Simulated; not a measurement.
# Co4Ge: pulling the crystal apart, part 4 of 4

This session takes Co4Ge and sets out to open the crystal across a (0 0 1) plane.

DFT PBE, scalar-relativistic, plane waves, PAW. Earlier steps stand in the parts before.

## Step 6: At d = 0.50 Å

The input, input.yaml:

```yaml
crystal:
  lattice:
    - [-2.6226080515, 0.0, 0.0]
    - [-1.3113040257, -2.2712451968, 0.0]
    - [0.0, -1.0e-10, 30.1940819449]
  atoms:
    - { symbol: Co, position: [0.6666666667, 0.6666666667, 0.6890432813], spin: 1.53 }
    - { symbol: Co, position: [1.0, 0.0, 0.3612297934], spin: 1.53 }
    - { symbol: Co, position: [0.3333333333, 0.3333333333, 0.0334163055], spin: 1.53 }
    - { symbol: Co, position: [0.6666666667, 0.6666666667, 0.0975353263], spin: 1.98 }
    - { symbol: Co, position: [1.0, 1.0, 0.753162302], spin: 1.98 }
    - { symbol: Co, position: [0.3333333333, 0.3333333333, 0.4253488142], spin: 1.98 }
    - { symbol: Co, position: [0.6666666667, 0.6666666667, 0.4912176979], spin: 1.98 }
    - { symbol: Co, position: [1.0, 1.0, 0.16340421], spin: 1.98 }
    - { symbol: Co, position: [0.3333333333, 0.3333333333, 0.8190311857], spin: 1.98 }
    - { symbol: Co, position: [0.6666666667, 0.6666666667, 0.8831502065], spin: 1.53 }
    - { symbol: Co, position: [1.0, 1.0, 0.5553367186], spin: 1.53 }
    - { symbol: Co, position: [0.3333333333, 0.3333333333, 0.2275232308], spin: 1.53 }
    - { symbol: Ge, position: [0.6666666667, 0.6666666667, 0.2943765121] }
    - { symbol: Ge, position: [1.0, 0.0, 0.9500034878] }
    - { symbol: Ge, position: [0.3333333333, 0.3333333333, 0.62219] }
basis:
  ecutwfc: 420
kpoints:
  mp_grid: { grid: [20, 20, 2] }
hamiltonian:
  xc: pbe
scf:
  occupations: { method: gaussian, width: 0.15 }
output:
  forces: true
  stress: true
  eigenvalues: true
  populations: true
magnetization:
  spin_polarized: true
```

On the command line:

```
$ dft run input.yaml --threads 2 --pin off --max-ram 5120MiB --backend cpu --events-out ev --progress --plain --runs-dir out
```

Output:

```text
Warning: RAYON_NUM_THREADS=2 ignored (pool sized by the plan → 2); use --threads N
Engine: dft, x86_64-unknown-linux-gnu
Pseudopotentials: kind: paw
Pseudopotential: Co, paw, valence charge 17, recommended cutoff 420 eV (normal), Co.paw
Pseudopotential: Ge, paw, valence charge 14, recommended cutoff 420 eV (normal), Ge.paw
Functional definition: PBE
  parameter kappa = 0.804
  parameter beta = 0.06672455060314922
  exchange = pbe_x(kappa = kappa, mu = beta*pi^2/3)
  correlation = pbe_c(beta = beta)
Crystal: 15 atoms, lattice volume = 179.854 Å³
Basis set: ecut = 420 eV, 3587 PW (Γ), exchange–correlation on 36×36×432 points (8 copies of the dense FFT grid, shifted against one another)
Bands: 161, of which v1, the nominal top of the filled ones, is band 123 counted from 1 (122 counted from 0)
Symmetry: 6 space group operations
Space group: P3m1 (ITA 156), of the structure as read, at distance tolerance 5.6e-5 Å
Magnetic group: BNS 156.49 (UNI 1279), of the structure as read, at distance tolerance 5.6e-5 Å
k-points: 88 of 800 (time reversal used)
Non-local potential: Co, projectors of the file, l = 0: 3, l = 1: 2, l = 2: 3, l = 3: 1
Non-local potential: Ge, projectors of the file, l = 0: 2, l = 1: 2, l = 2: 3, l = 3: 1
PAW form: soft (Blöchl's): semilocal exchange-correlation on the pseudo side does not see the compensation charge
PAW one-centre angular grid: Co, 590 points (default); XC on 64 Gauss nodes
PAW one-centre angular grid: Ge, 590 points (default); XC on 64 Gauss nodes
Initial density: superposition of atomic densities (chi_scale 0.1, normalization cell)
Starting moments: Σ|m| = 21.06 μB on 12 of 15 sites
Initial wavefunctions: pseudopotential atomic-orbital guess
Functional: x = pbe(κ = 0.804, μ = 0.2195149727645171), c = pbe(β = 0.06672455060314922)
SCF iter   1: F=—  HF=-74390.315403 eV  |F-HF|=—  |Δ(HF+E_count)|=         —  Δρ=7.11e-2 (↑2.50e-2 ↓7.11e-2)  dr2=1.23e1  dr2_m=1.58e0  M=20.000 μB ∫|m|=21.124 μB  β_m=0.30  ethr=3.10e-3  ⟨swp⟩=4.8  Hψ=84649  notcnv=0  defer=1653
Mixer restart at iter 1: flushing history
preconditioner: auto → Kerker (q_TF=auto, 2.874 Å⁻¹)  [metal: Δε(μ)=0.002 eV  Ē_g=12.211 eV  σ=0.150 eV  W_gap=0.01  n_scr=68 (ndim 8)  ℏωp=33.9 eV  f_vac=0.000  D(μ)=15.67/eV (n_scr^D=200)]
spin=Collinear: Kerker preconditioning applied to the charge; magnetization (m = ρ↑ − ρ↓) channel mixes plain (no charge-response kernel on spin).
SCF iter   2: F=—  HF=-74388.736736 eV  |F-HF|=—  |Δ(HF+E_count)|=    1.58e0  Δρ=2.97e-2 (↑2.20e-2 ↓2.97e-2)  dr2=8.78e0  dr2_m=8.68e-1  M=19.726 μB ∫|m|=21.042 μB  β_m=0.38  ethr=3.10e-3  ⟨swp⟩=2.3  Hψ=40173  notcnv=0  defer=3784
SCF iter   3: F=—  HF=-74392.267258 eV  |F-HF|=—  |Δ(HF+E_count)|=    3.53e0  Δρ=1.91e-2 (↑1.91e-2 ↓1.54e-2)  dr2=8.88e0  dr2_m=2.64e-1  M=19.222 μB ∫|m|=20.738 μB  β_m=0.66  ethr=3.10e-3  ⟨swp⟩=2.0  Hψ=30484  notcnv=0  defer=3780
SCF iter   4: F=—  HF=-74396.555740 eV  |F-HF|=—  |Δ(HF+E_count)|=    4.29e0  Δρ=1.97e-2 (↑1.50e-2 ↓1.97e-2)  dr2=6.50e0  dr2_m=2.56e-2  M=18.278 μB ∫|m|=20.180 μB  β_m=0.60  ethr=3.10e-3  ⟨swp⟩=2.0  Hψ=32619  notcnv=0  defer=3811
SCF iter   5: F=—  HF=-74396.365197 eV  |F-HF|=—  |Δ(HF+E_count)|=   1.91e-1  Δρ=1.70e-2 (↑6.29e-3 ↓1.70e-2)  dr2=4.82e-1  dr2_m=8.27e-2  M=18.246 μB ∫|m|=20.292 μB  β_m=0.63  ethr=2.64e-3  ⟨swp⟩=2.1  Hψ=37530  notcnv=0  defer=3842
SCF iter   6: F=—  HF=-74396.352059 eV  |F-HF|=—  |Δ(HF+E_count)|=   1.31e-2  Δρ=1.04e-2 (↑4.43e-3 ↓1.04e-2)  dr2=1.69e-1  dr2_m=3.83e-2  M=18.310 μB ∫|m|=20.399 μB  β_m=0.79  ethr=1.96e-4  ⟨swp⟩=2.0  Hψ=53286  notcnv=0  defer=3836
SCF iter   7: F=—  HF=-74396.464240 eV  |F-HF|=—  |Δ(HF+E_count)|=   1.12e-1  Δρ=3.59e-3 (↑2.08e-3 ↓3.59e-3)  dr2=5.59e-2  dr2_m=4.08e-3  M=18.460 μB ∫|m|=20.571 μB  β_m=0.68  ethr=6.87e-5  ⟨swp⟩=2.0  Hψ=53498  notcnv=0  defer=3835
SCF iter   8: F=—  HF=-74396.460500 eV  |F-HF|=—  |Δ(HF+E_count)|=   3.74e-3  Δρ=1.10e-3 (↑6.57e-4 ↓1.10e-3)  dr2=7.10e-3  dr2_m=5.64e-4  M=18.495 μB ∫|m|=20.597 μB  β_m=0.69  ethr=2.27e-5  ⟨swp⟩=2.0  Hψ=33535  notcnv=0  defer=3835
SCF iter   9: F=—  HF=-74396.460343 eV  |F-HF|=—  |Δ(HF+E_count)|=   1.57e-4  Δρ=3.16e-4 (↑3.16e-4 ↓3.06e-4)  dr2=8.57e-4  dr2_m=4.36e-5  M=18.491 μB ∫|m|=20.588 μB  β_m=0.77  ethr=2.89e-6  ⟨swp⟩=2.0  Hψ=31228  notcnv=0  defer=3835
SCF iter  10: F=—  HF=-74396.460343 eV  |F-HF|=—  |Δ(HF+E_count)|=   8.43e-8  Δρ=4.24e-4 (↑2.10e-4 ↓4.24e-4)  dr2=9.32e-4  dr2_m=4.33e-5  M=18.492 μB ∫|m|=20.592 μB  β_m=0.76  ethr=3.48e-7  ⟨swp⟩=2.0  Hψ=45513  notcnv=0  defer=3835
SCF iter  11: F=—  HF=-74396.460361 eV  |F-HF|=—  |Δ(HF+E_count)|=   1.77e-5  Δρ=4.04e-4 (↑1.82e-4 ↓4.04e-4)  dr2=1.54e-3  dr2_m=2.86e-5  M=18.494 μB ∫|m|=20.593 μB  β_m=0.64  ethr=3.48e-7  ⟨swp⟩=2.0  Hψ=37574  notcnv=0  defer=3835
SCF iter  12: F=—  HF=-74396.460329 eV  |F-HF|=—  |Δ(HF+E_count)|=   3.12e-5  Δρ=1.50e-4 (↑9.78e-5 ↓1.50e-4)  dr2=3.61e-4  dr2_m=2.77e-6  M=18.494 μB ∫|m|=20.593 μB  β_m=0.62  ethr=3.48e-7  ⟨swp⟩=1.2  Hψ=28505  notcnv=0  defer=3835
SCF iter  13: F=—  HF=-74396.460332 eV  |F-HF|=—  |Δ(HF+E_count)|=   2.46e-6  Δρ=8.48e-5 (↑6.25e-5 ↓8.48e-5)  dr2=5.12e-5  dr2_m=7.61e-7  M=18.495 μB ∫|m|=20.594 μB  β_m=0.57  ethr=1.47e-7  ⟨swp⟩=2.1  Hψ=36588  notcnv=0  defer=3835
SCF iter  14: F=—  HF=-74396.460326 eV  |F-HF|=—  |Δ(HF+E_count)|=   5.90e-6  Δρ=4.77e-5 (↑2.54e-5 ↓4.77e-5)  dr2=9.45e-6  dr2_m=9.52e-7  M=18.495 μB ∫|m|=20.593 μB  β_m=0.57  ethr=2.08e-8  ⟨swp⟩=2.0  Hψ=36865  notcnv=0  defer=3835
SCF iter  15: F=—  HF=-74396.460326 eV  |F-HF|=—  |Δ(HF+E_count)|=   2.51e-7  Δρ=2.26e-5 (↑1.16e-5 ↓2.26e-5)  dr2=2.48e-6  dr2_m=9.01e-8  M=18.495 μB ∫|m|=20.594 μB  β_m=0.59  ethr=3.84e-9  ⟨swp⟩=2.0  Hψ=33629  notcnv=0  defer=3835
SCF iter  16: F=—  HF=-74396.460326 eV  |F-HF|=—  |Δ(HF+E_count)|=   1.33e-7  Δρ=7.49e-6 (↑5.37e-6 ↓7.49e-6)  dr2=5.60e-7  dr2_m=8.88e-9  M=18.495 μB ∫|m|=20.594 μB  β_m=0.62  ethr=1.01e-9  ⟨swp⟩=2.0  Hψ=34680  notcnv=0  defer=3835
SCF iter  17: F=—  HF=-74396.460326 eV  |F-HF|=—  |Δ(HF+E_count)|=  8.73e-11  Δρ=4.36e-6 (↑3.62e-6 ↓4.36e-6)  dr2=9.07e-8  dr2_m=3.58e-9  M=18.495 μB ∫|m|=20.594 μB  β_m=0.61  ethr=2.27e-10  ⟨swp⟩=1.9  Hψ=33388  notcnv=0  defer=3835
SCF iter  18: F=—  HF=-74396.460326 eV  |F-HF|=—  |Δ(HF+E_count)|=   2.31e-9  Δρ=7.17e-6 (↑1.85e-6 ↓7.17e-6)  dr2=9.92e-7  dr2_m=1.60e-8  M=18.495 μB ∫|m|=20.594 μB  β_m=0.75  ethr=3.69e-11  ⟨swp⟩=2.0  Hψ=36690  notcnv=0  defer=3835
Error: SIGTERM received: cancelled by the caller after 18 completed SCF iterations
```

Wall time 3.1 min (2 threads of AMD EPYC 9R45 (Zen 5), shared host).

It was stopped at the time limit.

## Step 7: The scan collected

```csv
point,energy above the reference (meV/cell),pressure (GPa),largest force (eV/Å)
d = 1.00 Å,603.3,-1.4,0.70
```

## Step 8: Summary of results

This closing draws on all 4 parts.

| quantity | value |
| --- | --- |
| points finished | 1 |
| costliest of them | 603.3 meV/cell at d = 1.00 Å |

No fit is made from so few points.
